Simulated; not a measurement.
# Al3Ru2: properties at the relaxed cell, part 3 of 4

Aim: for Al3Ru2, fit an equation of state.

DFT PBE, scalar-relativistic, plane waves, PAW.

### 7 Point at V/V0 = 1.10

Input file input.yaml:

```yaml
crystal:
  lattice:
    - [-1.5972108807, 1.5972108807, 7.4452795134]
    - [1.5972108807, -1.5972108807, 7.4452795134]
    - [1.5972108807, 1.5972108807, -7.4452795134]
  atoms:
    - { symbol: Al, position: [0.0, 0.0, 0.0] }
    - { symbol: Al, position: [0.807650142, 0.807650142, 0.0] }
    - { symbol: Al, position: [0.192349858, 0.192349858, 0.0] }
    - { symbol: Ru, position: [0.6059372137, 0.6059372137, 0.0] }
    - { symbol: Ru, position: [0.3940627863, 0.3940627863, 0.0] }
basis:
  ecutwfc: 420
kpoints:
  mp_grid: { grid: [16, 16, 16] }
hamiltonian:
  xc: pbe
scf:
  occupations: { method: gaussian, width: 0.1 }
output:
  forces: true
  stress: true
  eigenvalues: true
relax:
  adjacent_minimum: "off"
  f_tol: 0.01
  max_steps: 30
  cell: { stress_tol: 0.1, fix: [volume] }
```

The run is started by

```console
dft run input.yaml --threads 1 --pin off --max-ram 2560MiB --backend cpu --events-out ev --progress --plain --runs-dir out
```

The log of the run:

```text
Warning: RAYON_NUM_THREADS=1 ignored (pool sized by the plan → 1); use --threads N
basis.fft_grid_basis auto: the FFT boxes are laid along the combinations [[1, 0, 1], [0, 1, 1], [0, 0, 1]] of the cell's own vectors, 3.194, 3.194 and 7.780 Å long. The dense box has 24×24×54 points. Along the cell's own vectors, as sized, it would have 54×54×54, 5.06 times as many. Of the 16 symmetry operations that the crystal satisfies within crystal.symmetry.tolerance (time reversal apart; of a slab, those that keep its plane) the dense box along the cell's own vectors carries 16, and the one as laid loses 12 of those. basis.fft_grid_basis: typed keeps the cell's own vectors: state it where this run's energies or levels are differenced outside the engine with another run's, or held beside a run that keeps those vectors.
Engine: dft, aarch64-unknown-linux-gnu
Pseudopotentials: kind: paw
Pseudopotential: Al, paw, valence charge 3, recommended cutoff 420 eV (normal), Al.paw
Pseudopotential: Ru, paw, valence charge 16, recommended cutoff 420 eV (normal), Ru.paw
Functional definition: PBE
  parameter kappa = 0.804
  parameter beta = 0.06672455060314922
  exchange = pbe_x(kappa = kappa, mu = beta*pi^2/3)
  correlation = pbe_c(beta = beta)
Crystal: 5 atoms, lattice volume = 75.974 Å³
Basis set: ecut = 420 eV, 1469 PW (Γ), FFT grids on a1+a3, a2+a3, a3, exchange–correlation on 48×48×108 points (8 copies of the dense FFT grid, shifted against one another)
Bands: 26, of which v1, the nominal top of the filled ones, is band 21 counted from 1 (20 counted from 0)
Symmetry: 16 space group operations
Space group: I4/mmm (ITA 139), of the structure as read, at distance tolerance 4.2e-5 Å
k-points: 349 of 4096
Non-local potential: Al, projectors of the file, l = 0: 2, l = 1: 2, l = 2: 1
Non-local potential: Ru, projectors of the file, l = 0: 3, l = 1: 2, l = 2: 2, l = 3: 1
PAW form: soft (Blöchl's): semilocal exchange-correlation on the pseudo side does not see the compensation charge
PAW one-centre angular grid: Al, 110 points (default); XC on 64 Gauss nodes
PAW one-centre angular grid: Ru, 590 points (default); XC on 64 Gauss nodes
Initial density: superposition of atomic densities (neutral atoms: chi_scale 0, normalization atom), corrected by the library's trained network
Initial wavefunctions: pseudopotential atomic-orbital guess
Functional: x = pbe(κ = 0.804, μ = 0.2195149727645171), c = pbe(β = 0.06672455060314922)
SCF iter   1: F=—  HF=-13372.969461 eV  |F-HF|=—  |Δ(HF+E_count)|=         —  Δρ=4.15e-3  dr2=2.92e-2  ethr=1.77e-3  ⟨swp⟩=6.3  Hψ=41457  notcnv=0
preconditioner: auto → Kerker (q_TF=auto, 2.462 Å⁻¹)  [metal: Δε(μ)=0.008 eV  Ē_g=5.878 eV  σ=0.100 eV  W_gap=0.05  n_scr=20 (ndim 8)  ℏωp=21.3 eV  f_vac=0.000  D(μ)=1.30/eV (n_scr^D=4)]
SCF iter   2: F=—  HF=-13372.966519 eV  |F-HF|=—  |Δ(HF+E_count)|=   2.94e-3  Δρ=2.17e-3  dr2=1.01e-2  ethr=7.11e-5  ⟨swp⟩=1.0  Hψ=11866  notcnv=0
SCF iter   3: F=—  HF=-13372.964694 eV  |F-HF|=—  |Δ(HF+E_count)|=   1.83e-3  Δρ=4.28e-4  dr2=3.69e-4  ethr=2.47e-5  ⟨swp⟩=2.0  Hψ=11812  notcnv=0
SCF iter   4: F=—  HF=-13372.964607 eV  |F-HF|=—  |Δ(HF+E_count)|=   8.61e-5  Δρ=1.23e-4  dr2=1.52e-5  ethr=9.00e-7  ⟨swp⟩=2.1  Hψ=12702  notcnv=0
SCF iter   5: F=—  HF=-13372.964606 eV  |F-HF|=—  |Δ(HF+E_count)|=   9.22e-7  Δρ=2.52e-5  dr2=5.64e-7  ethr=3.70e-8  ⟨swp⟩=2.1  Hψ=14425  notcnv=0
SCF iter   6: F=-13372.964606 eV  HF=-13372.964606 eV  |F-HF|=1.06e-8  |Δ(HF+E_count)|=   1.51e-7  Δρ=5.79e-6  dr2=2.28e-8  ethr=2.44e-10  ⟨swp⟩=7.8  Hψ=42892  notcnv=0
SCF 1 converged in 6 iterations: F = -13372.964606 eV  dr2 = 2.28e-8
relax step   1: F+E_penalty+E_count = -13372.96460632 eV  Δ(F+E_penalty+E_count) = +0.000e0 eV  max|allowed force component| = 1.503e-1 eV/Å  Δτ_max = 0.0000 Å  P = -13.842 GPa  Ω = 75.974 Å³  fix = [volume]  reactions: volume -13.842 GPa  (6 SCF iters, dr2 threshold 1.00e-7 eV, accepted)
Basis set: ecut = 420 eV, 1477 PW (Γ), FFT grids on a1+a3, a2+a3, a3, exchange–correlation on 48×48×108 points (8 copies of the dense FFT grid, shifted against one another)
Initial density: handed on by an earlier stage of this run
Initial wavefunctions: those handed on with the density
iter 1 solved again at ethr=1.04e-5 eV; its pass at ethr=3.10e-3 eV (dr2=4.26e-3 eV) is discarded
SCF iter   1: F=—  HF=-13372.967796 eV  |F-HF|=—  |Δ(HF+E_count)|=         —  Δρ=1.14e-3  dr2=4.18e-3  ethr=1.04e-5  ⟨swp⟩=1.0  Hψ=36861  notcnv=0
preconditioner: auto → Kerker (q_TF=auto, 2.462 Å⁻¹)  [metal: Δε(μ)=0.011 eV  Ē_g=5.886 eV  σ=0.100 eV  W_gap=0.06  n_scr=20 (ndim 8)  ℏωp=21.3 eV  f_vac=0.000  D(μ)=1.26/eV (n_scr^D=4)]
SCF iter   2: F=—  HF=-13372.967428 eV  |F-HF|=—  |Δ(HF+E_count)|=   3.68e-4  Δρ=6.00e-4  dr2=1.58e-3  ethr=1.02e-5  ⟨swp⟩=1.0  Hψ=9074  notcnv=0
SCF iter   3: F=—  HF=-13372.967181 eV  |F-HF|=—  |Δ(HF+E_count)|=   2.47e-4  Δρ=1.15e-4  dr2=6.34e-5  ethr=3.86e-6  ⟨swp⟩=1.3  Hψ=9534  notcnv=0
SCF iter   4: F=—  HF=-13372.967159 eV  |F-HF|=—  |Δ(HF+E_count)|=   2.23e-5  Δρ=2.82e-5  dr2=7.25e-7  ethr=1.55e-7  ⟨swp⟩=2.1  Hψ=12121  notcnv=0
iter 5 did not close the SCF: its close was put off for the readings that it lacked (scf_convergence_deferred on its scf_iter line)
SCF iter   5: F=-13372.967159 eV  HF=-13372.967159 eV  |F-HF|=3.74e-8  |Δ(HF+E_count)|=   1.29e-7  Δρ=5.53e-6  dr2=4.90e-8  ethr=1.77e-9  ⟨swp⟩=2.1  Hψ=13062  notcnv=0
SCF iter   6: F=-13372.967159 eV  HF=-13372.967159 eV  |F-HF|=1.59e-9  |Δ(HF+E_count)|=   9.79e-9  Δρ=1.50e-6  dr2=2.28e-9  ethr=1.20e-10  ⟨swp⟩=1.8  Hψ=27458  notcnv=0
the search or the solves at the SCF's close seem to have found levels that the self-consistency loop had missed (the run counts 2). By its estimate they hold under 1e-12 electrons; where the run keeps them, the occupations were computed again with them
SCF 2 converged in 6 iterations: F = -13372.967159 eV  dr2 = 2.28e-9
relax step   2: F+E_penalty+E_count = -13372.96715860 eV  Δ(F+E_penalty+E_count) = -2.552e-3 eV  max|allowed force component| = 1.188e-2 eV/Å  Δτ_max = 0.0162 Å  P = -13.565 GPa  Ω = 75.974 Å³  energy of the carried Pulay correction = +2.733e-15 eV  fix = [volume]  reactions: volume -13.565 GPa  (6 SCF iters, dr2 threshold 5.00e-7 eV, accepted)
iter 1 solved again at ethr=5.50e-6 eV; its pass at ethr=3.10e-3 eV (dr2=2.25e-3 eV) is discarded
SCF iter   1: F=—  HF=-13372.968188 eV  |F-HF|=—  |Δ(HF+E_count)|=         —  Δρ=9.33e-4  dr2=2.40e-3  ethr=5.50e-6  ⟨swp⟩=2.0  Hψ=44153  notcnv=0
preconditioner: auto → Kerker (q_TF=auto, 2.462 Å⁻¹)  [metal: Δε(μ)=0.013 eV  Ē_g=5.886 eV  σ=0.100 eV  W_gap=0.07  n_scr=20 (ndim 8)  ℏωp=21.3 eV  f_vac=0.000  D(μ)=1.27/eV (n_scr^D=4)]
SCF iter   2: F=—  HF=-13372.967978 eV  |F-HF|=—  |Δ(HF+E_count)|=   2.10e-4  Δρ=5.00e-4  dr2=9.02e-4  ethr=5.50e-6  ⟨swp⟩=1.0  Hψ=9074  notcnv=0
SCF iter   3: F=—  HF=-13372.967831 eV  |F-HF|=—  |Δ(HF+E_count)|=   1.46e-4  Δρ=1.19e-4  dr2=5.55e-5  ethr=2.20e-6  ⟨swp⟩=1.1  Hψ=9218  notcnv=0
SCF iter   4: F=—  HF=-13372.967801 eV  |F-HF|=—  |Δ(HF+E_count)|=   3.07e-5  Δρ=4.70e-5  dr2=3.52e-6  ethr=1.35e-7  ⟨swp⟩=1.1  Hψ=9323  notcnv=0
iter 5 did not close the SCF: its close was put off for the readings that it lacked (scf_convergence_deferred on its scf_iter line)
SCF iter   5: F=-13372.967800 eV  HF=-13372.967800 eV  |F-HF|=1.07e-7  |Δ(HF+E_count)|=   8.34e-7  Δρ=1.51e-5  dr2=1.75e-7  ethr=8.59e-9  ⟨swp⟩=2.0  Hψ=16155  notcnv=0
SCF iter   6: F=-13372.967800 eV  HF=-13372.967800 eV  |F-HF|=4.89e-9  |Δ(HF+E_count)|=   3.97e-8  Δρ=3.39e-6  dr2=8.32e-9  ethr=4.28e-10  ⟨swp⟩=2.0  Hψ=32577  notcnv=0
SCF 3 converged in 6 iterations: F = -13372.967800 eV  dr2 = 8.32e-9
relax step   3: F+E_penalty+E_count = -13372.96779973 eV  Δ(F+E_penalty+E_count) = -6.411e-4 eV  max|allowed force component| = 1.579e-2 eV/Å  Δτ_max = 0.0056 Å  P = -13.461 GPa  Ω = 75.974 Å³  fix = [volume]  reactions: volume -13.461 GPa  (6 SCF iters, dr2 threshold 4.59e-7 eV, accepted)
iter 1 solved again at ethr=1.09e-6 eV; its pass at ethr=3.10e-3 eV (dr2=4.47e-4 eV) is discarded
SCF iter   1: F=—  HF=-13372.967909 eV  |F-HF|=—  |Δ(HF+E_count)|=         —  Δρ=5.54e-4  dr2=4.49e-4  ethr=1.09e-6  ⟨swp⟩=1.0  Hψ=35769  notcnv=0
preconditioner: auto → Kerker (q_TF=auto, 2.462 Å⁻¹)  [metal: Δε(μ)=0.008 eV  Ē_g=5.884 eV  σ=0.100 eV  W_gap=0.04  n_scr=20 (ndim 8)  ℏωp=21.3 eV  f_vac=0.000  D(μ)=1.28/eV (n_scr^D=4)]
SCF iter   2: F=—  HF=-13372.967874 eV  |F-HF|=—  |Δ(HF+E_count)|=   3.52e-5  Δρ=3.09e-4  dr2=1.97e-4  ethr=1.09e-6  ⟨swp⟩=1.0  Hψ=9074  notcnv=0
SCF iter   3: F=—  HF=-13372.967845 eV  |F-HF|=—  |Δ(HF+E_count)|=   2.87e-5  Δρ=4.79e-5  dr2=7.32e-6  ethr=4.81e-7  ⟨swp⟩=1.4  Hψ=9798  notcnv=0
SCF iter   4: F=—  HF=-13372.967825 eV  |F-HF|=—  |Δ(HF+E_count)|=   2.02e-5  Δρ=1.54e-5  dr2=1.06e-7  ethr=1.79e-8  ⟨swp⟩=2.1  Hψ=11976  notcnv=0
iter 5 did not close the SCF: its close was put off for the readings that it lacked (scf_convergence_deferred on its scf_iter line)
SCF iter   5: F=-13372.967825 eV  HF=-13372.967825 eV  |F-HF|=5.57e-9  |Δ(HF+E_count)|=   8.17e-9  Δρ=3.17e-6  dr2=9.31e-9  ethr=2.59e-10  ⟨swp⟩=2.5  Hψ=14389  notcnv=0
SCF iter   6: F=-13372.967825 eV  HF=-13372.967825 eV  |F-HF|=3.06e-10  |Δ(HF+E_count)|=   2.61e-9  Δρ=1.07e-6  dr2=5.73e-10  ethr=2.27e-11  ⟨swp⟩=2.0  Hψ=29476  notcnv=0
SCF 4 converged in 6 iterations: F = -13372.967825 eV  dr2 = 5.73e-10
relax step   4: F+E_penalty+E_count = -13372.96782466 eV  Δ(F+E_penalty+E_count) = -2.493e-5 eV  max|allowed force component| = 8.747e-3 eV/Å  Δτ_max = 0.0034 Å  P = -13.448 GPa  Ω = 75.974 Å³  energy of the carried Pulay correction = -4.846e-18 eV  fix = [volume]  reactions: volume -13.448 GPa  (6 SCF iters, dr2 threshold 1.56e-8 eV, accepted)
Initial wavefunctions: pseudopotential atomic-orbital guess (no wavefunctions were taken with the density)
iter 1 solved again at ethr=1.05e-7 eV; its pass at ethr=3.10e-3 eV (dr2=4.32e-5 eV) is discarded
SCF iter   1: F=—  HF=-13372.967851 eV  |F-HF|=—  |Δ(HF+E_count)|=         —  Δρ=1.04e-5  dr2=1.60e-8  ethr=1.05e-7  ⟨swp⟩=3.0  Hψ=63186  notcnv=0
eigensolver tolerance schedule: the retry pair's looser diagonalisation over-reported the residual by 2689.54 of it (diagonalisation noise at 0.10 of the residual, at the tolerance the schedule requests for it); recorded, not acted on — ethr = c·dr2/N_el stays at c = 1.0e-1
preconditioner: auto → Kerker (q_TF=auto, 2.462 Å⁻¹)  [metal: Δε(μ)=0.007 eV  Ē_g=5.883 eV  σ=0.100 eV  W_gap=0.04  n_scr=20 (ndim 8)  ℏωp=21.3 eV  f_vac=0.000  D(μ)=1.28/eV (n_scr^D=4)]
SCF iter   2: F=—  HF=-13372.967833 eV  |F-HF|=—  |Δ(HF+E_count)|=   1.82e-5  Δρ=4.98e-6  dr2=2.87e-9  ethr=3.91e-11  ⟨swp⟩=2.4  Hψ=16596  notcnv=0
SCF iter   3: F=—  HF=-13372.967833 eV  |F-HF|=—  |Δ(HF+E_count)|=   7.97e-9  Δρ=1.62e-6  dr2=2.75e-10  ethr=7.00e-12  ⟨swp⟩=2.2  Hψ=15956  notcnv=0
iter 4 did not close the SCF: its close was put off for the readings that it lacked (scf_convergence_deferred on its scf_iter line)
SCF iter   4: F=-13372.967833 eV  HF=-13372.967833 eV  |F-HF|=1.27e-11  |Δ(HF+E_count)|=   1.27e-9  Δρ=2.46e-7  dr2=1.89e-11  ethr=1.00e-12  ⟨swp⟩=2.6  Hψ=13282  notcnv=0
iter 5 did not close the SCF: its close was put off for the readings that it lacked (scf_convergence_deferred on its scf_iter line)
SCF iter   5: F=-13372.967833 eV  HF=-13372.967833 eV  |F-HF|=0.00e0  |Δ(HF+E_count)|=  1.46e-11  Δρ=3.81e-8  dr2=1.21e-12  ethr=1.00e-12  ⟨swp⟩=1.0  Hψ=9074  notcnv=0
iter 6 did not close the SCF: its close was put off for the readings that it lacked (scf_convergence_deferred on its scf_iter line)
SCF iter   6: F=-13372.967833 eV  HF=-13372.967833 eV  |F-HF|=7.28e-12  |Δ(HF+E_count)|=  3.64e-12  Δρ=1.18e-8  dr2=1.59e-13  ethr=1.00e-12  ⟨swp⟩=1.0  Hψ=9074  notcnv=0
iter 7 did not close the SCF: its close was put off for the readings that it lacked (scf_convergence_deferred on its scf_iter line)
SCF iter   7: F=-13372.967833 eV  HF=-13372.967833 eV  |F-HF|=5.46e-12  |Δ(HF+E_count)|=  5.46e-12  Δρ=3.88e-9  dr2=2.20e-14  ethr=1.00e-12  ⟨swp⟩=1.0  Hψ=9074  notcnv=0
SCF iter   8: F=-13372.967833 eV  HF=-13372.967833 eV  |F-HF|=0.00e0  |Δ(HF+E_count)|=  5.46e-12  Δρ=2.13e-9  dr2=7.08e-15  ethr=1.00e-12  ⟨swp⟩=1.5  Hψ=19767  notcnv=0
SCF 5 converged in 8 iterations: F = -13372.967833 eV  dr2 = 7.08e-15
relax step   5: F+E_penalty+E_count = -13372.96783289 eV  Δ(F+E_penalty+E_count) = -8.233e-6 eV  max|allowed force component| = 8.744e-3 eV/Å  Δτ_max = 0.0000 Å  P = -13.449 GPa  Ω = 75.974 Å³  fix = [volume]  reactions: volume -13.449 GPa  stress off target by 2.59e-2 GPa on what of the cell is left free  SCF on the basis re-selected at this cell (its energy is not comparable with the rows above)  (8 SCF iters)
basis re-selected at this cell: Δ(F+E_penalty+E_count) = -8.233e-6 eV, ΔP = -0.000 GPa vs the last step (what re-selecting the basis moved, of the pressure what is left beyond the Pulay correction that the steps carried, after the strain that the cell walked since its last selection, with what the two solves' SCF thresholds leave and, on support functions, any second-order correction that the steps lacked; it is no measure of the basis error at this ecutwfc). This SCF's stress stands 2.59e-2 GPa from its target on what of the cell is left free (relax.cell.stress_tol is 1.00e-1 GPa) and its largest allowed force component is 8.74e-3 eV/Å (relax.f_tol is 1.00e-2 eV/Å): within both
SCF converged after 8 iterations
Free energy (F): -13372.967833 eV
Harris-Foulkes:  -13372.967833 eV  (|F-HF|=0.00e0)
Internal energy: -13372.961424 eV  (E = F + TS)
E sigma→0 (E₀):  -13372.964628 eV
Entropy (-TS):   -0.006409 eV (-1.282 meV/atom)
Fermi energy:    12.807071 eV
--- Per-component energies (eV) ---
  E_band       = -336.585380
  E_kinetic    = 1099.464864
  E_local      = -4323.815827  (includes V_loc(G=0)·N_el)
  E_nonlocal   = 717.594462
  E_hartree    = 1595.927948
  E_xc         = -500.344973
  E_vxc        = -565.326125  (∫ρ·V_xc dr)
  E_paw        = -8324.782223  (= ΣΔE_a)
  E_vpaw       = -456.358289  (= ΣTr[D̂ρ^β])
  E_aug_tail   = -0.000357  (compensation charges beyond the density's cutoff)
  E_ewald      = -3637.005318
  E_smearing   = -0.006409  (= −TS)
  E_closure    = -0.000000  (closes the sum)
  Σ components = -13372.967833   (vs F -13372.967833, Δ=0.00e0)
--- Forces (eV/Å), atoms counted from 1 ---
  atom   1  Al    -0.00000000    -0.00000000     0.00000000
  atom   2  Al     0.00000000    -0.00000000    -0.00002812
  atom   3  Al     0.00000000    -0.00000000     0.00002812
  atom   4  Ru     0.00000000     0.00000000     0.00874353
  atom   5  Ru     0.00000000     0.00000000    -0.00874353
  max |Σ_I F_I| component: 3.47e-18 eV/Å
--- Stress (GPa, compression-positive) ---
      -13.461520      -0.000000       0.000000
       -0.000000     -13.461520      -0.000000
        0.000000       0.000000     -13.422708
  P = ⅓ Tr σ = -13.4486 GPa (-134.486 kbar)
--- Band table (eV; the first three rows and the last of 349) ---
  k-point 0: bands = ["-59.0287", "-59.0251", "-29.0423", "-29.0313", "-29.0313", "-29.0266", "-29.0266", "-28.9854", "3.2144", "5.8807", "6.0351", "9.5478", "9.8581", "10.0826", "11.4914", "11.6192", "11.6192", "12.0647", "12.0647", "12.5720", "12.6771", "15.5942", "16.7036", "17.8966", "17.8966", "18.2757"]
  k-point 1: bands = ["-59.0283", "-59.0246", "-29.0414", "-29.0351", "-29.0348", "-29.0303", "-29.0301", "-28.9847", "3.3376", "5.9589", "6.1664", "9.5995", "9.8963", "10.1122", "11.4390", "11.5151", "11.6554", "11.9765", "12.0355", "12.4149", "12.5460", "15.7684", "16.7810", "17.2320", "17.4313", "18.0053"]
  k-point 2: bands = ["-59.0269", "-59.0233", "-29.0457", "-29.0448", "-29.0407", "-29.0400", "-29.0390", "-28.9827", "3.7015", "6.1878", "6.5456", "9.7440", "10.0080", "10.1809", "11.2392", "11.3141", "11.7478", "11.7598", "11.9126", "11.9892", "12.2137", "16.1520", "16.3923", "16.7668", "17.0049", "17.4939"]
  k-point 348: bands = ["-59.0287", "-59.0251", "-29.0416", "-29.0313", "-29.0313", "-29.0266", "-29.0266", "-28.9862", "3.6695", "4.2791", "8.0138", "8.9600", "9.7895", "10.1629", "11.0481", "11.4480", "11.4480", "12.3224", "12.3224", "12.5827", "12.6659", "14.7156", "16.9026", "16.9026", "18.7512", "19.0017"]
--- Relaxed structure (4 steps of the walk, 4 accepted, 1 SCFs on fresh bases) ---
  F+E_penalty+E_count = -13372.96783289 eV   max|allowed force component| = 8.744e-3 eV/Å   (the final SCF, on the basis selected at the relaxed cell)
  cell:  # Å, volume = 75.9741 Å³
    - [-1.5931374490560166, 1.5931374490560166, 7.4834012827730545]
    - [1.5931374490560166, -1.5931374490560166, 7.4834012827730545]
    - [1.5931374490560166, 1.5931374490560166, -7.4834012827730545]
  atoms:
    - { symbol: Al, position: [9.902347869723743e-20, 9.902347869723743e-20, 6.217448425717254e-36] }
    - { symbol: Al, position: [0.8092449217803668, 0.8092449217803668, -1.6673434963836932e-35] }
    - { symbol: Al, position: [0.19075507821963322, 0.19075507821963322, -3.482424836673704e-35] }
    - { symbol: Ru, position: [0.605428483226182, 0.605428483226182, 3.696108157968912e-35] }
    - { symbol: Ru, position: [0.39457151677381797, 0.39457151677381797, 2.741186484174029e-35] }
```

Wall time 2.6 min (1 thread of an Arm CPU, shared host); peak memory 0.74 GiB.

Step by step:

```
step  energy from step 1 (eV/cell)  largest force component (eV/Å)  pressure (GPa)  volume (Å³)
   1                        0.0000                          0.1503          -13.84        75.97
   2                       -0.0026                          0.0119          -13.57        75.97
   3                       -0.0032                          0.0158          -13.46        75.97
   4                       -0.0032                          0.0087          -13.45        75.97
   5                       -0.0032                          0.0087          -13.45        75.97
```

Step 1 is the start. Step 5 repeats the geometry before it on a plane-wave basis chosen anew for that cell, so its energy need not be comparable with the rows above.

Lengths and angles in the start's conventional setting:

|  | before | after | change |
| --- | --- | --- | --- |
| a (Å) | 3.194 | 3.186 | -0.3 % |
| b (Å) | 3.194 | 3.186 | -0.3 % |
| c (Å) | 14.891 | 14.967 | +0.5 % |
| volume (Å³/atom) | 15.19 | 15.19 | 0.0 % |
| shortest distance (Å) | 2.600 | 2.590 | -0.4 % |
| space group (0.01 Å) | I4/mmm | I4/mmm | same |

The run keeps the 16 symmetry operations of the start, so it could not have lowered the symmetry.

[end of part 3 of 4]
